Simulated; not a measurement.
# LiFeAs (P4/nmm): which magnetic order lies lowest, part 3 of 4

Which of a few magnetic orders of LiFeAs (P4/nmm) is lowest at one geometry?

DFT r²SCAN, scalar-relativistic, plane waves, PAW.

### Step 4. Antiferromagnetic, propagation vector (0, 0, 1/2)

input.yaml, as its differences from that of step 3:

```diff
@@ -9,3 +9,3 @@
     - { symbol: Fe, position: [0.0, 0.0, 0.0], spin: 2.5 }
-    - { symbol: Fe, position: [0.5, 0.5, 0.0], spin: 2.5 }
+    - { symbol: Fe, position: [0.5, 0.5, 0.0], spin: -2.5 }
     - { symbol: As, position: [0.5, 0.0, 0.1249574405] }
@@ -14,3 +14,3 @@
     - { symbol: Li, position: [0.0, 0.5, 0.672938105] }
-    - { symbol: Fe, position: [0.0, 0.0, 0.5], spin: 2.5 }
+    - { symbol: Fe, position: [0.0, 0.0, 0.5], spin: -2.5 }
     - { symbol: Fe, position: [0.5, 0.5, 0.5], spin: 2.5 }
```

On the command line:

```console
$ dft run input.yaml --threads 4 --pin off --max-ram 10240MiB --backend cpu --events-out ev --progress --plain --runs-dir out
```

Standard output:

```text
Warning: RAYON_NUM_THREADS=4 ignored (pool sized by the plan → 4); use --threads N
[... 11 set-up lines as earlier in the session ...]
Crystal: 12 atoms, lattice volume = 178.921 Å³
Basis set: ecut = 500 eV, 4553 PW (Γ), exchange–correlation on 108×108×400 points (64 copies of the dense FFT grid, shifted against one another)
Bands: 88, of which v1, the nominal top of the filled ones, is band 68 counted from 1 (67 counted from 0)
Symmetry: 16 space group operations
Space group: P42/nmc (ITA 137), of the structure as read, at distance tolerance 5.6e-5 Å
Magnetic group: BNS 137.516 (UNI 1176), of the structure as read, at distance tolerance 5.6e-5 Å
k-points: 45 of 256
[... 10 set-up lines as earlier in the session ...]
Starting moments: Σ|m| = 10 μB on 4 of 12 sites
Starting magnetic order: antiferromagnet; a translation exchanges its spin sublattices: spin-degenerate at every k-point
[... 2 set-up lines as earlier in the session ...]
SCF iter   1: F=-38084.062304 eV  HF=-38237.068667 eV  |F-HF|=1.53e2  |Δ(HF+E_count)|=         —  Δρ=1.33e-1 (↑1.33e-1 ↓1.33e-1)  dr2=1.63e2  dr2_τ=6.02e-1  dr2_m=6.28e0  M=0.000 μB ∫|m|=5.261 μB  β_m=0.30  ethr=3.10e-3  ⟨swp⟩=5.9  Hψ=13708  notcnv=0  defer=57
preconditioner: auto → Kerker (q_TF=auto, 2.606 Å⁻¹)  [metal: Δε(μ)=0.028 eV  Ē_g=8.766 eV  σ=0.050 eV  W_gap=0.31  n_scr=66 (ndim 8)  ℏωp=20.8 eV  f_vac=0.000  D(μ)=2.33/eV (n_scr^D=6)]
spin=Collinear: Kerker preconditioning applied to the charge; magnetization (m = ρ↑ − ρ↓) channel mixes plain (no charge-response kernel on spin).
SCF iter   2: F=-38218.011670 eV  HF=-38227.779335 eV  |F-HF|=9.77e0  |Δ(HF+E_count)|=    9.29e0  Δρ=5.58e-2 (↑5.58e-2 ↓5.58e-2)  dr2=1.17e1  dr2_τ=1.66e-1  dr2_m=4.72e-1  M=0.000 μB ∫|m|=9.534 μB  β_m=1.00  ethr=3.10e-3  ⟨swp⟩=3.4  Hψ=8811  notcnv=0  defer=565  κ⁻¹=1.0e0(r=1)
SCF iter   3: F=-38223.985421 eV  HF=-38226.255180 eV  |F-HF|=2.27e0  |Δ(HF+E_count)|=    1.52e0  Δρ=1.67e-2 (↑1.67e-2 ↓1.67e-2)  dr2=4.44e0  dr2_τ=3.86e-2  dr2_m=1.53e-2  M=0.000 μB ∫|m|=9.685 μB  β_m=1.00  ethr=3.10e-3  ⟨swp⟩=3.1  Hψ=8090  notcnv=0  defer=543  κ⁻¹=2.1e-3(r=2)
SCF iter   4: F=-38224.083529 eV  HF=-38226.679432 eV  |F-HF|=2.60e0  |Δ(HF+E_count)|=   4.24e-1  Δρ=1.64e-2 (↑1.64e-2 ↓1.64e-2)  dr2=2.83e0  dr2_τ=5.65e-3  dr2_m=6.80e-2  M=0.000 μB ∫|m|=9.988 μB  β_m=1.00  ethr=3.10e-3  ⟨swp⟩=3.0  Hψ=7506  notcnv=0  defer=545  κ⁻¹=2.3e-4(r=3)
SCF iter   5: F=-38226.863894 eV  HF=-38226.665049 eV  |F-HF|=1.99e-1  |Δ(HF+E_count)|=   1.44e-2  Δρ=1.38e-2 (↑1.38e-2 ↓1.38e-2)  dr2=3.24e-1  dr2_τ=5.34e-3  dr2_m=2.40e-1  M=0.000 μB ∫|m|=10.727 μB  β_m=1.00  ethr=2.08e-3  ⟨swp⟩=2.0  Hψ=4807  notcnv=0  defer=545  κ⁻¹=4.3e-5(r=4)
SCF iter   6: F=-38226.932900 eV  HF=-38226.548044 eV  |F-HF|=3.85e-1  |Δ(HF+E_count)|=   1.17e-1  Δρ=3.67e-3 (↑3.67e-3 ↓3.67e-3)  dr2=9.78e-2  dr2_τ=7.91e-4  dr2_m=2.86e-3  M=0.000 μB ∫|m|=10.822 μB  β_m=1.00  ethr=2.39e-4  ⟨swp⟩=3.0  Hψ=6089  notcnv=0  defer=541  κ⁻¹=4.2e-6(r=5)
SCF iter   7: F=-38227.015161 eV  HF=-38226.761888 eV  |F-HF|=2.53e-1  |Δ(HF+E_count)|=   2.14e-1  Δρ=4.12e-3 (↑4.12e-3 ↓4.12e-3)  dr2=2.04e-2  dr2_τ=4.37e-4  dr2_m=1.83e-2  M=0.000 μB ∫|m|=11.021 μB  β_m=1.00  ethr=7.19e-5  ⟨swp⟩=2.0  Hψ=4953  notcnv=0  defer=541  κ⁻¹=3.3e-6(r=6)
SCF iter   8: F=-38227.025558 eV  HF=-38226.844543 eV  |F-HF|=1.81e-1  |Δ(HF+E_count)|=   8.27e-2  Δρ=1.73e-3 (↑1.73e-3 ↓1.73e-3)  dr2=8.09e-3  dr2_τ=1.05e-4  dr2_m=3.75e-3  M=0.000 μB ∫|m|=11.118 μB  β_m=1.00  ethr=1.50e-5  ⟨swp⟩=2.0  Hψ=7122  notcnv=0  defer=541  κ⁻¹=2.9e-7(r=7)
SCF iter   9: F=-38227.046242 eV  HF=-38226.926706 eV  |F-HF|=1.20e-1  |Δ(HF+E_count)|=   8.22e-2  Δρ=2.14e-3 (↑2.14e-3 ↓2.14e-3)  dr2=2.67e-3  dr2_τ=6.47e-5  dr2_m=6.56e-3  M=0.000 μB ∫|m|=11.237 μB  β_m=1.00  ethr=5.95e-6  ⟨swp⟩=2.0  Hψ=7173  notcnv=0  defer=541  κ⁻¹=2.7e-7(r=8)
SCF iter  10: F=-38227.053589 eV  HF=-38226.970625 eV  |F-HF|=8.30e-2  |Δ(HF+E_count)|=   4.39e-2  Δρ=1.73e-3 (↑1.73e-3 ↓1.73e-3)  dr2=5.20e-3  dr2_τ=5.42e-5  dr2_m=4.34e-3  M=0.000 μB ∫|m|=11.343 μB  β_m=1.00  ethr=1.96e-6  ⟨swp⟩=2.0  Hψ=7047  notcnv=0  defer=541  κ⁻¹=3.1e-7(r=8)
SCF iter  11: F=-38227.059652 eV  HF=-38227.001199 eV  |F-HF|=5.85e-2  |Δ(HF+E_count)|=   3.06e-2  Δρ=1.26e-3 (↑1.26e-3 ↓1.26e-3)  dr2=3.91e-3  dr2_τ=3.62e-5  dr2_m=2.08e-3  M=0.000 μB ∫|m|=11.415 μB  β_m=0.30  ethr=1.96e-6  ⟨swp⟩=2.0  Hψ=6767  notcnv=0  defer=541
Mixer restart at iter 11: flushing history
spin-set hold released at iteration 11 (site moments contracting): the magnetisation degrees of freedom join the quasi-Newton model from the next iteration; the mixer history was flushed
SCF iter  12: F=-38227.063780 eV  HF=-38227.032772 eV  |F-HF|=3.10e-2  |Δ(HF+E_count)|=   3.16e-2  Δρ=1.67e-3 (↑1.67e-3 ↓1.67e-3)  dr2=3.24e-3  dr2_τ=5.91e-5  dr2_m=4.31e-3  M=0.000 μB ∫|m|=11.466 μB  β_m=0.30  ethr=1.96e-6  ⟨swp⟩=2.0  Hψ=6705  notcnv=0  defer=541  κ⁻¹=1.0e0(r=1)
SCF iter  13: F=-38227.061340 eV  HF=-38227.013575 eV  |F-HF|=4.78e-2  |Δ(HF+E_count)|=   1.92e-2  Δρ=1.48e-3 (↑1.48e-3 ↓1.48e-3)  dr2=3.11e-3  dr2_τ=4.16e-5  dr2_m=3.26e-3  M=0.000 μB ∫|m|=11.427 μB  β_m=0.30  ethr=1.96e-6  ⟨swp⟩=2.0  Hψ=6621  notcnv=0  defer=541  κ⁻¹=1.9e-2(r=2)
SCF iter  14: F=-38227.027995 eV  HF=-38226.835134 eV  |F-HF|=1.93e-1  |Δ(HF+E_count)|=   1.78e-1  Δρ=2.26e-3 (↑2.26e-3 ↓2.26e-3)  dr2=1.14e-2  dr2_τ=1.01e-4  dr2_m=6.44e-3  M=0.000 μB ∫|m|=11.129 μB  β_m=0.30  ethr=1.96e-6  ⟨swp⟩=2.8  Hψ=7505  notcnv=0  defer=541  κ⁻¹=1.1e-3(r=3)
SCF iter  15: F=-38227.066502 eV  HF=-38227.035769 eV  |F-HF|=3.07e-2  |Δ(HF+E_count)|=   2.01e-1  Δρ=7.95e-4 (↑7.95e-4 ↓7.95e-4)  dr2=2.23e-3  dr2_τ=1.03e-5  dr2_m=7.27e-4  M=0.000 μB ∫|m|=11.516 μB  β_m=0.30  ethr=1.96e-6  ⟨swp⟩=2.6  Hψ=8106  notcnv=0  defer=541  κ⁻¹=3.3e-4(r=4)
SCF iter  16: F=-38227.069583 eV  HF=-38227.052140 eV  |F-HF|=1.74e-2  |Δ(HF+E_count)|=   1.64e-2  Δρ=6.18e-4 (↑6.18e-4 ↓6.18e-4)  dr2=1.41e-3  dr2_τ=6.86e-6  dr2_m=4.20e-4  M=0.000 μB ∫|m|=11.574 μB  β_m=0.30  ethr=1.64e-6  ⟨swp⟩=2.0  Hψ=6878  notcnv=0  defer=541  κ⁻¹=1.7e-4(r=5)
SCF iter  17: F=-38227.072476 eV  HF=-38227.066320 eV  |F-HF|=6.16e-3  |Δ(HF+E_count)|=   1.42e-2  Δρ=5.23e-4 (↑5.23e-4 ↓5.23e-4)  dr2=5.83e-4  dr2_τ=5.92e-6  dr2_m=3.27e-4  M=0.000 μB ∫|m|=11.642 μB  β_m=0.30  ethr=1.04e-6  ⟨swp⟩=2.0  Hψ=6814  notcnv=0  defer=541  κ⁻¹=5.2e-5(r=6)
SCF iter  18: F=-38227.073610 eV  HF=-38227.069322 eV  |F-HF|=4.29e-3  |Δ(HF+E_count)|=   3.00e-3  Δρ=3.23e-4 (↑3.23e-4 ↓3.23e-4)  dr2=2.72e-4  dr2_τ=3.05e-6  dr2_m=6.36e-5  M=0.000 μB ∫|m|=11.676 μB  β_m=0.30  ethr=4.29e-7  ⟨swp⟩=2.0  Hψ=6765  notcnv=0  defer=541  κ⁻¹=2.8e-5(r=7)
SCF iter  19: F=-38227.073420 eV  HF=-38227.068512 eV  |F-HF|=4.91e-3  |Δ(HF+E_count)|=   8.10e-4  Δρ=3.34e-4 (↑3.34e-4 ↓3.34e-4)  dr2=3.19e-4  dr2_τ=3.57e-6  dr2_m=6.31e-5  M=0.000 μB ∫|m|=11.671 μB  β_m=0.30  ethr=2.00e-7  ⟨swp⟩=1.4  Hψ=3853  notcnv=0  defer=541  κ⁻¹=8.4e-6(r=8)
SCF iter  20: F=-38227.073483 eV  HF=-38227.068675 eV  |F-HF|=4.81e-3  |Δ(HF+E_count)|=   1.63e-4  Δρ=3.30e-4 (↑3.30e-4 ↓3.30e-4)  dr2=3.06e-4  dr2_τ=3.43e-6  dr2_m=6.25e-5  M=0.000 μB ∫|m|=11.672 μB  β_m=0.30  ethr=2.00e-7  ⟨swp⟩=1.0  Hψ=3599  notcnv=0  defer=541  κ⁻¹=8.5e-7(r=8)
SCF iter  21: F=-38227.074333 eV  HF=-38227.068447 eV  |F-HF|=5.89e-3  |Δ(HF+E_count)|=   2.28e-4  Δρ=2.81e-4 (↑2.81e-4 ↓2.81e-4)  dr2=2.45e-4  dr2_τ=4.85e-6  dr2_m=4.73e-5  M=0.000 μB ∫|m|=11.678 μB  β_m=0.30  ethr=2.00e-7  ⟨swp⟩=2.5  Hψ=6723  notcnv=0  defer=541  κ⁻¹=5.0e-7(r=8)
SCF iter  22: F=-38227.075887 eV  HF=-38227.074414 eV  |F-HF|=1.47e-3  |Δ(HF+E_count)|=   5.97e-3  Δρ=9.65e-5 (↑9.65e-5 ↓9.65e-5)  dr2=2.08e-5  dr2_τ=1.97e-6  dr2_m=1.16e-5  M=0.000 μB ∫|m|=11.740 μB  β_m=0.30  ethr=1.80e-7  ⟨swp⟩=2.8  Hψ=7342  notcnv=0  defer=541  κ⁻¹=1.0e-6(r=8)
SCF iter  23: F=-38227.075971 eV  HF=-38227.075723 eV  |F-HF|=2.48e-4  |Δ(HF+E_count)|=   1.31e-3  Δρ=1.58e-4 (↑1.58e-4 ↓1.58e-4)  dr2=2.47e-5  dr2_τ=6.35e-7  dr2_m=3.03e-5  M=0.000 μB ∫|m|=11.753 μB  β_m=0.30  ethr=1.53e-8  ⟨swp⟩=3.0  Hψ=9823  notcnv=0  defer=541  κ⁻¹=1.2e-5(r=8)
SCF iter  24: F=-38227.076146 eV  HF=-38227.076109 eV  |F-HF|=3.66e-5  |Δ(HF+E_count)|=   3.86e-4  Δρ=4.27e-5 (↑4.27e-5 ↓4.27e-5)  dr2=3.10e-6  dr2_τ=9.63e-8  dr2_m=1.81e-6  M=0.000 μB ∫|m|=11.784 μB  β_m=0.30  ethr=1.53e-8  ⟨swp⟩=3.0  Hψ=9442  notcnv=0  defer=541  κ⁻¹=1.0e-5(r=8)
SCF iter  25: F=-38227.076144 eV  HF=-38227.075996 eV  |F-HF|=1.47e-4  |Δ(HF+E_count)|=   1.13e-4  Δρ=5.55e-5 (↑5.55e-5 ↓5.55e-5)  dr2=3.18e-6  dr2_τ=6.31e-8  dr2_m=4.15e-6  M=0.000 μB ∫|m|=11.795 μB  β_m=0.30  ethr=2.28e-9  ⟨swp⟩=3.0  Hψ=7309  notcnv=0  defer=541  κ⁻¹=1.4e-5(r=8)
SCF iter  26: F=-38227.076170 eV  HF=-38227.076151 eV  |F-HF|=1.95e-5  |Δ(HF+E_count)|=   1.54e-4  Δρ=3.33e-5 (↑3.33e-5 ↓3.33e-5)  dr2=5.60e-7  dr2_τ=2.14e-8  dr2_m=1.39e-6  M=0.000 μB ∫|m|=11.787 μB  β_m=0.30  ethr=2.28e-9  ⟨swp⟩=2.7  Hψ=6695  notcnv=0  defer=541  κ⁻¹=2.1e-5(r=8)
SCF iter  27: F=-38227.076172 eV  HF=-38227.076166 eV  |F-HF|=6.46e-6  |Δ(HF+E_count)|=   1.48e-5  Δρ=1.57e-5 (↑1.57e-5 ↓1.57e-5)  dr2=3.84e-7  dr2_τ=3.55e-9  dr2_m=2.27e-7  M=0.000 μB ∫|m|=11.785 μB  β_m=0.30  ethr=4.12e-10  ⟨swp⟩=2.5  Hψ=6592  notcnv=0  defer=541  κ⁻¹=2.7e-5(r=8)
SCF iter  28: F=-38227.076174 eV  HF=-38227.076170 eV  |F-HF|=3.87e-6  |Δ(HF+E_count)|=   4.71e-6  Δρ=1.02e-5 (↑1.02e-5 ↓1.02e-5)  dr2=8.02e-8  dr2_τ=3.11e-9  dr2_m=1.31e-7  M=0.000 μB ∫|m|=11.780 μB  β_m=0.30  ethr=7.35e-11  ⟨swp⟩=9.3  Hψ=23523  notcnv=0  κ⁻¹=8.4e-5(r=8)
SCF iter  29: F=-38227.076175 eV  HF=-38227.076175 eV  |F-HF|=3.18e-7  |Δ(HF+E_count)|=   4.39e-6  Δρ=6.36e-6 (↑6.36e-6 ↓6.36e-6)  dr2=3.02e-8  dr2_τ=9.03e-10  dr2_m=4.49e-8  M=0.000 μB ∫|m|=11.782 μB  β_m=0.30  ethr=5.90e-11  ⟨swp⟩=5.0  Hψ=15748  notcnv=0  κ⁻¹=1.6e-5(r=8)
SCF iter  30: F=-38227.076175 eV  HF=-38227.076175 eV  |F-HF|=8.84e-8  |Δ(HF+E_count)|=   4.93e-7  Δρ=2.95e-6 (↑2.95e-6 ↓2.95e-6)  dr2=8.75e-9  dr2_τ=3.90e-10  dr2_m=8.63e-9  M=0.000 μB ∫|m|=11.782 μB  ethr=2.22e-11  ⟨swp⟩=5.0  Hψ=15475  notcnv=0
SCF 1 converged in 30 iterations: F = -38227.076175 eV  dr2 = 8.75e-9
this state was not tested for a lower state beside it, because the mixer in use, unlike msr1, does not test its closes by its own steps (another_mixer; see scf.mixing.algorithm and scf.lower_state_search)
SCF converged after 30 iterations
Magnetization: 0.0000 μB (68.0000 up, 68.0000 down)
Absolute magnetization: 11.7965 μB (∫|ρ↑−ρ↓|, with the PAW one-centre terms)
Spin contamination: 5.3291 ħ² per cell (⟨S²⟩ above its minimum at these occupations)
Per-site moments (μB) at R_I (Å): [(-2.321429598463379e-16, 1.0985242636764254), (1.2732831866314893e-16, 1.0985242636764252), (2.643720987138564, 1.019277210731629), (-2.6437209871385625, 1.019277210731629), (-8.424003760004369e-17, 1.019277210731629), (1.1101048825541687e-16, 1.019277210731629), (1.8638945776824343e-16, 1.0985242636764254), (-1.2155544005739237e-16, 1.0985242636764254), (-2.643720987138564, 1.019277210731629), (2.6437209871385625, 1.019277210731629), (3.10013669920186e-17, 1.019277210731629), (-9.953626562327734e-17, 1.019277210731629)]
Free energy (F): -38227.076175 eV
Harris-Foulkes:  -38227.076175 eV  (|F-HF|=8.84e-8)
Internal energy: -38227.065733 eV  (E = F + TS)
E sigma→0 (E₀):  -38227.070954 eV
Entropy (-TS):   -0.010443 eV (-0.870 meV/atom)
Fermi energy:    10.832142 eV
--- Per-component energies (eV) ---
  E_band       = -2663.984703
  E_kinetic    = 1901.225547
  E_local      = -22522.205479  (includes V_loc(G=0)·N_el)
  E_nonlocal   = -1912.187091
  E_hartree    = 10674.295721
  E_xc         = -792.547824
  E_vxc        = -1070.482987  (∫ρ·V_xc dr)
  E_paw        = -12999.459795  (= ΣΔE_a)
  E_vpaw       = -478.432736  (= ΣTr[D̂ρ^β])
  E_aug_tail   = 0.000674  (compensation charges beyond the density's cutoff)
  E_vtau       = 69.508212  (kinetic-family band-sum trace: ∫τ·v_τ [+ j·A + Jᵃ·Aᵃ] dr)
  E_ewald      = -12569.199956
  E_core_change = -6.987531  (= ΣΔE_core)
  E_smearing   = -0.010443  (= −TS)
  E_closure    = 0.000000  (closes the sum)
  Σ components = -38227.076175   (vs F -38227.076175, Δ=0.00e0)
--- Forces (eV/Å), atoms counted from 1 ---
  atom   1  Li     0.00000000     0.00000000    -0.01912547
  atom   2  Li     0.00000000     0.00000000     0.01912547
  atom   3  Fe     0.00000000     0.00000000     0.00000000
  atom   4  Fe     0.00000000     0.00000000     0.00000000
  atom   5  As     0.00000000     0.00000000    -0.86647030
  atom   6  As     0.00000000     0.00000000     0.86647030
  atom   7  Li     0.00000000     0.00000000    -0.01912547
  atom   8  Li     0.00000000     0.00000000     0.01912547
  atom   9  Fe     0.00000000     0.00000000     0.00000000
  atom  10  Fe     0.00000000     0.00000000    -0.00000000
  atom  11  As     0.00000000     0.00000000    -0.86647030
  atom  12  As     0.00000000     0.00000000     0.86647030
  max |Σ_I F_I| component: 1.11e-16 eV/Å
--- Stress (GPa, compression-positive) ---
        2.921970       0.000000       0.000000
        0.000000       2.921970       0.000000
        0.000000       0.000000      -4.143768
  P = ⅓ Tr σ = 0.5667 GPa (5.667 kbar)
--- Band table (eV; the first three rows and the last of 90) ---
  k-point 0 ↑: bands = ["-81.8034", "-81.8034", "-77.9116", "-77.9116", "-46.6362", "-46.6362", "-46.6362", "-46.6362", "-46.2694", "-46.2693", "-42.6814", "-42.6814", "-42.6814", "-42.6814", "-42.6154", "-42.6154", "-37.1150", "-37.1150", "-37.1098", "-37.1097", "-25.3991", "-25.3990", "-25.3979", "-25.3978", "-25.3914", "-25.3913", "-25.3911", "-25.3910", "-25.3735", "-25.3735", "-25.3730", "-25.3730", "-25.3582", "-25.3582", "-25.3577", "-25.3577", "-25.3480", "-25.3479", "-25.3477", "-25.3476", "-2.3294", "-2.1072", "-1.4202", "-1.0458", "4.3580", "5.3125", "5.4626", "5.7523", "6.5540", "6.5540", "6.6134", "6.6134", "6.9704", "6.9705", "7.7266", "8.1174", "8.2831", "8.6118", "8.6118", "8.8791", "8.8791", "10.0726", "10.1987", "10.1987", "10.4151", "10.4926", "10.4926", "10.7718", "11.1422", "11.3712", "11.3713", "11.5486", "12.6017", "12.6017", "13.2961", "13.2961", "13.9514", "15.2484", "15.6117", "15.9991", "16.2358", "16.2621", "16.6131", "16.6131", "16.6386", "17.0758", "17.7543", "18.4094"]
  k-point 1 ↑: bands = ["-81.8034", "-81.8034", "-77.9116", "-77.9116", "-46.6362", "-46.6362", "-46.6362", "-46.6362", "-46.2694", "-46.2694", "-42.6814", "-42.6814", "-42.6814", "-42.6814", "-42.6154", "-42.6154", "-37.1150", "-37.1150", "-37.1098", "-37.1097", "-25.3991", "-25.3990", "-25.3979", "-25.3978", "-25.3914", "-25.3913", "-25.3911", "-25.3910", "-25.3735", "-25.3735", "-25.3730", "-25.3730", "-25.3582", "-25.3582", "-25.3577", "-25.3577", "-25.3479", "-25.3479", "-25.3477", "-25.3476", "-2.3047", "-2.1515", "-1.3548", "-1.0942", "4.4581", "5.0664", "5.5993", "5.7401", "6.5618", "6.5618", "6.6047", "6.6047", "6.9704", "6.9705", "7.7412", "7.9208", "8.6329", "8.6329", "8.6624", "8.8558", "8.8558", "9.7812", "10.1988", "10.1988", "10.4915", "10.4915", "10.5405", "10.7440", "11.1839", "11.3713", "11.3713", "11.4567", "12.6842", "12.6842", "13.1869", "13.1869", "14.1715", "15.0675", "15.6723", "16.0428", "16.0948", "16.2094", "16.7906", "16.8215", "16.8215", "17.0572", "17.7867", "18.0151"]
  k-point 2 ↑: bands = ["-81.8034", "-81.8034", "-77.9116", "-77.9116", "-46.6362", "-46.6362", "-46.6362", "-46.6362", "-46.2694", "-46.2694", "-42.6814", "-42.6814", "-42.6814", "-42.6814", "-42.6154", "-42.6154", "-37.1150", "-37.1150", "-37.1097", "-37.1097", "-25.3991", "-25.3991", "-25.3978", "-25.3978", "-25.3913", "-25.3913", "-25.3911", "-25.3911", "-25.3735", "-25.3735", "-25.3730", "-25.3730", "-25.3582", "-25.3582", "-25.3577", "-25.3577", "-25.3479", "-25.3479", "-25.3476", "-25.3476", "-2.2369", "-2.2369", "-1.2170", "-1.2170", "4.7248", "4.7248", "5.6968", "5.6968", "6.5764", "6.5764", "6.5893", "6.5893", "6.9704", "6.9704", "7.7949", "7.7949", "8.6596", "8.6596", "8.8270", "8.8270", "9.2343", "9.2343", "10.1988", "10.1988", "10.4904", "10.4904", "10.6674", "10.6674", "11.2983", "11.2983", "11.3713", "11.3713", "12.8339", "12.8339", "13.0120", "13.0120", "14.6387", "14.6387", "15.8420", "15.8420", "16.1410", "16.1410", "16.9698", "16.9698", "17.3034", "17.3034", "17.4062", "17.4062"]
  k-point 44 ↓: bands = ["-81.8031", "-81.8031", "-77.9114", "-77.9114", "-46.6394", "-46.6394", "-46.6394", "-46.6394", "-46.2688", "-46.2688", "-42.6838", "-42.6838", "-42.6838", "-42.6838", "-42.6148", "-42.6148", "-37.1109", "-37.1109", "-37.1109", "-37.1109", "-25.3930", "-25.3930", "-25.3930", "-25.3930", "-25.3923", "-25.3923", "-25.3923", "-25.3923", "-25.3752", "-25.3752", "-25.3733", "-25.3733", "-25.3597", "-25.3597", "-25.3581", "-25.3581", "-25.3450", "-25.3450", "-25.3450", "-25.3450", "-0.2573", "-0.2573", "-0.2573", "-0.2573", "4.8577", "4.8577", "5.1182", "5.1182", "6.6917", "6.6917", "6.7175", "6.7175", "7.1016", "7.1016", "7.1016", "7.1016", "7.4727", "7.4727", "7.5466", "7.5466", "7.9255", "7.9255", "8.0711", "8.0711", "8.0711", "8.0711", "10.5706", "10.5706", "10.5706", "10.5706", "11.1435", "11.1435", "11.7970", "11.7970", "12.0516", "12.0516", "14.6033", "14.6033", "14.8353", "14.8353", "15.1130", "15.1130", "15.1130", "15.1130", "18.3825", "18.3825", "18.3825", "18.3825"]
--- Löwdin populations: 12 sites ---
  site symbol       q [e]    m [muB]
     0     Li      2.3980     0.0000
     1     Li      2.3980     0.0000
     2     Fe     15.4126     2.6738
     3     Fe     15.4126    -2.6738
     4     As     15.8884     0.0000
     5     As     15.8884     0.0000
     6     Li      2.3980     0.0000
     7     Li      2.3980     0.0000
     8     Fe     15.4126    -2.6738
     9     Fe     15.4126     2.6738
    10     As     15.8884     0.0000
    11     As     15.8884     0.0000
  spilling = 0.008853 (of n_electrons = 136.000000)
```

Wall time 53 s (4 threads of Intel Xeon 6975P-C (Granite Rapids), shared host); peak memory 1.8 GiB.

Read off: volume 14.910 Å³/atom, pressure 0.57 GPa, a metal on this mesh, moments in the atoms' spheres Fe 2.64, -2.64 μB.

In this order, neighbours among magnetic atoms: 0 of 4 parallel, 4 of 4 parallel (shell by shell, nearest first).

(Continued in part 4 of 4.)
